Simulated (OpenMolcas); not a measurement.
**Ir⁶⁺ among point charges: CASSCF and CASPT2 levels and susceptibility**

Aim: the splitting of the states of Ir⁶⁺ in the field of 4 point charges, its lowest levels with spin-orbit coupling and its magnetic susceptibility.

The numbers are computed with OpenMolcas 26.06 (state-averaged CASSCF and CASPT2, spin-orbit coupling by RASSI with atomic mean-field integrals), except any that are marked as measured or tabulated.

## Step 1: The system

| Item | Value |
| --- | --- |
| Species | Ir⁶⁺ (iridium, Z = 77, 71 electrons) |
| Basis | ANO-RCC-VDZP [7s6p4d2f], 59 functions |
| Scalar Hamiltonian | DKH2, point nucleus |
| Inactive shells | 1s 2s 2p 3s 3p 3d 4s 4p 4d 4f 5s 5p |
| Active space | 3 electrons in 5 orbitals (5d) |
| Some configurations of this space | 5d³ |
| Orbitals | optimised for each spin and parity, averaged over all roots |

The outer shells:

5d3
```
5d [↑ ][↑ ][↑ ][  ][  ]
```

The ion sits among 4 point charges of -2 e arranged as a tetrahedron (Td), 2.22 Å from the ion.

The work runs as a chain of OpenMolcas steps in one folder; each step below is one input file. Labels, J, g values, rates, χT and fits are worked out afterwards by a script from the matrices that RASSI stores.

## Step 2: Basis and integrals

a.inp

```
&GATEWAY
Coord
1

Ir 0.0 0.0 0.0
Basis=ANO-RCC-VDZP
Group=NoSym
NoMove
AngMom=0.0 0.0 0.0
AMFI
XField
4 Angstrom 0
1.281718 1.281718 1.281718 -2.000000
1.281718 -1.281718 -1.281718 -2.000000
-1.281718 1.281718 -1.281718 -2.000000
-1.281718 -1.281718 1.281718 -2.000000
&SEWARD
```

Launch:

```bash
$ OMP_NUM_THREADS=1 MOLCAS_MEM=1689 MOLCAS_PROJECT=a pymolcas a.inp > a.log
```

What it wrote:

```text
Basis set label: IR.ANO-RCC...7S6P4D2F.

      Electronic valence basis set:
      ------------------
      Associated Effective Charge  77.000000 au
      Associated Actual Charge     77.000000 au
      Nuclear Model: Point charge

      Shell  nPrim  nBasis  Cartesian Spherical Contaminant
         s      24       7        X
         p      21       6        X
         d      15       4                 X
         f      11       2                 X
                  Relativistic Douglas-Kroll-Hess integrals:
                    - DKH order of Hamiltonian: 2
                    - DKH order of Properties : 0
                  Atomic mean-field integrals
```

## Step 3: CASSCF: quartets, 10 roots

a.inp

```
&RASSCF
FileOrb=start.orb
Symmetry=1
Spin=4
nActEl=3 0 0
Inactive=34
Ras2=5
CIRoot=10 10 1
SDav=10
CIMx=300
Iter=120 100
PrWF=0.3
OrbListing=Nothing
MaxOrb=0
>>> COPY $Project.JobIph JOB001
```

Launch:

```bash
$ OMP_NUM_THREADS=1 MOLCAS_MEM=1689 MOLCAS_PROJECT=a pymolcas a.inp > a.log
```

start.orb holds the contracted functions of the basis, ordered by shell, or the orbitals of the step before.

What it wrote:

```text
Wave function specifications:
      -----------------------------

      Number of closed shell electrons          68
      Number of electrons in active shells       3
      Max number of holes in RAS1 space          0
      Max nr of electrons in RAS3 space          0
      Number of inactive orbitals               34
      Number of active orbitals                  5
      Number of secondary orbitals              20
      Spin quantum number                      1.5
      State symmetry                             1
Orbital specifications:
      -----------------------

      Symmetry species                           1
                                                 a
      Frozen orbitals                            0
      Inactive orbitals                         34
      Active orbitals                            5
      RAS1 orbitals                              0
      RAS2 orbitals                              5
      RAS3 orbitals                              0
      Secondary orbitals                        20
      Deleted orbitals                           0
      Number of basis functions                 59
      Number of CSFs                            10
      Number of root(s) required                10
      Iter CI   SX   CI       RASSCF       Energy    max ROT     max BLB   max BLB  Level Ln srch  Step   QN
          iter iter root      energy       change     param      element    value   shift minimum  type update
 Nr of preliminary CI iterations:   1
      Total energies have been shifted. Add               -17000.00 au
        1   1    7    0  -813.29768036    0.00E+00   2.61E-01*  33  43 1  4.88E-01*  0.00   0.00    SX    NO
        2   1    6    0  -813.90732735   -6.10E-01*  2.36E-02   27  56 1 -1.23E-01*  0.00   0.00    SX    NO
        3   1    6    0  -813.92417885   -1.69E-02*  4.48E-03   25  54 1  2.62E-02*  0.00   0.00    SX    NO
        4   1    6    0  -813.92481990   -6.41E-04*  2.32E-03   27  56 1 -8.44E-03*  0.00   0.00    SX    NO
        5   1    5    0  -813.92489318   -7.33E-05*  6.56E-04   25  54 1  2.91E-03*  0.00   0.74    QN   YES
        6   1    3    0  -813.92490364   -1.05E-05* -5.34E-06   34  35 1  1.91E-05   0.00   1.00    QN   YES
        7   1    3    0  -813.92490364   -6.44E-10   1.48E-06   33  38 1  4.32E-06   0.00   1.12    QN   YES
      Convergence after  7 iterations
        8   1    3    0  -813.92490364    1.46E-11   1.48E-06   25  54 1 -2.67E-07   0.00   1.12    QN   YES
      Natural orbitals and occupation numbers for root  1
      sym 1:   0.043476   0.956524   1.000000   0.043476   0.956524
      Natural orbitals and occupation numbers for root  2
      sym 1:   0.904385   0.095615   1.000000   0.095615   0.904385
      Natural orbitals and occupation numbers for root  3
      sym 1:   0.021294   0.021294   1.000000   0.978706   0.978706
::    RASSCF root number  1 Total energy: -17813.94964511
::    RASSCF root number  2 Total energy: -17813.94964511
::    RASSCF root number  3 Total energy: -17813.94964511
::    RASSCF root number  4 Total energy: -17813.94316233
::    RASSCF root number  5 Total energy: -17813.94316233
::    RASSCF root number  6 Total energy: -17813.94316233
::    RASSCF root number  7 Total energy: -17813.93525996
::    RASSCF root number  8 Total energy: -17813.87845138
::    RASSCF root number  9 Total energy: -17813.87845138
::    RASSCF root number 10 Total energy: -17813.87845138
```

## Step 4: Reference wave functions, doublets, 40 roots

a.inp

```
&RASSCF
FileOrb=start.orb
Symmetry=1
Spin=2
nActEl=3 0 0
Inactive=34
Ras2=5
CIRoot=40 40 1
SDav=40
CIMx=300
Iter=120 100
PrWF=0.3
OrbListing=Nothing
MaxOrb=0
>>> COPY $Project.JobIph JOB002
```

What it wrote:

```text
Wave function specifications:
      -----------------------------

      Number of closed shell electrons          68
      Number of electrons in active shells       3
      Max number of holes in RAS1 space          0
      Max nr of electrons in RAS3 space          0
      Number of inactive orbitals               34
      Number of active orbitals                  5
      Number of secondary orbitals              20
      Spin quantum number                      0.5
      State symmetry                             1
Orbital specifications:
      -----------------------

      Symmetry species                           1
                                                 a
      Frozen orbitals                            0
      Inactive orbitals                         34
      Active orbitals                            5
      RAS1 orbitals                              0
      RAS2 orbitals                              5
      RAS3 orbitals                              0
      Secondary orbitals                        20
      Deleted orbitals                           0
      Number of basis functions                 59
      Number of CSFs                            40
      Number of root(s) required                40
      Iter CI   SX   CI       RASSCF       Energy    max ROT     max BLB   max BLB  Level Ln srch  Step   QN
          iter iter root      energy       change     param      element    value   shift minimum  type update
 Nr of preliminary CI iterations:   1
      Total energies have been shifted. Add               -17000.00 au
        1   1    5    0  -813.82173639    0.00E+00  -7.53E-03   37  50 1 -6.68E-03*  0.00   0.00    SX    NO
        2   1    5    0  -813.82196591   -2.30E-04*  9.20E-04   34  45 1 -2.54E-03*  0.00   0.00    SX    NO
        3   1    5    0  -813.82197232   -6.41E-06*  2.58E-04   30  54 1 -7.91E-04*  0.00   0.00    SX    NO
        4   1    5    0  -813.82197300   -6.89E-07*  8.23E-05   30  54 1  2.76E-04*  0.00   0.00    SX    NO
        5   1    4    0  -813.82197309   -8.42E-08*  2.13E-05   30  54 1 -9.86E-05   0.00   0.74    QN   YES
        6   1    2    0  -813.82197310   -1.19E-08* -4.38E-08   34  45 1 -2.08E-07   0.00   1.00    QN   YES
        7   1    1    0  -813.82197310    5.82E-11   8.69E-12   31  40 1  2.65E-08   0.00   0.00    QN   YES
      Convergence after  7 iterations
        8   1    1    0  -813.82197310   -1.82E-11   8.69E-12   31  40 1  2.65E-08   0.00   0.00    QN   YES
      Natural orbitals and occupation numbers for root  1
      sym 1:   0.210693   0.292013   0.823990   0.270319   1.402984
      Natural orbitals and occupation numbers for root  2
      sym 1:   0.304657   1.402984   0.245031   0.223337   0.823990
      Natural orbitals and occupation numbers for root  3
      sym 1:   0.431229   0.885286   0.557945   0.458587   0.666952
::    RASSCF root number  1 Total energy: -17813.87610054
::    RASSCF root number  2 Total energy: -17813.87610054
::    RASSCF root number  3 Total energy: -17813.87392277
::    RASSCF root number  4 Total energy: -17813.87392277
::    RASSCF root number  5 Total energy: -17813.87392277
::    RASSCF root number  6 Total energy: -17813.87275566
::    RASSCF root number  7 Total energy: -17813.87275566
::    RASSCF root number  8 Total energy: -17813.87275566
::    RASSCF root number  9 Total energy: -17813.87020107
::    RASSCF root number 10 Total energy: -17813.85320013
::    RASSCF root number 11 Total energy: -17813.85320013
::    RASSCF root number 12 Total energy: -17813.85320013
::    RASSCF root number 13 Total energy: -17813.85086301
::    RASSCF root number 14 Total energy: -17813.85086301
::    RASSCF root number 15 Total energy: -17813.85086301
::    RASSCF root number 16 Total energy: -17813.85000092
::    RASSCF root number 17 Total energy: -17813.85000092
::    RASSCF root number 18 Total energy: -17813.85000092
::    RASSCF root number 19 Total energy: -17813.84882463
::    RASSCF root number 20 Total energy: -17813.84882463
::    RASSCF root number 21 Total energy: -17813.84402830
::    RASSCF root number 22 Total energy: -17813.84402830
::    RASSCF root number 23 Total energy: -17813.84402830
::    RASSCF root number 24 Total energy: -17813.83935184
::    RASSCF root number 25 Total energy: -17813.83935184
::    RASSCF root number 26 Total energy: -17813.83824722
::    RASSCF root number 27 Total energy: -17813.83824722
::    RASSCF root number 28 Total energy: -17813.83824722
::    RASSCF root number 29 Total energy: -17813.78433131
::    RASSCF root number 30 Total energy: -17813.78433131
```

(Part 1 of 2 ends here.)

Timing: two timed runs behind this took 11 s of wall time each, on one thread (processor not recorded).
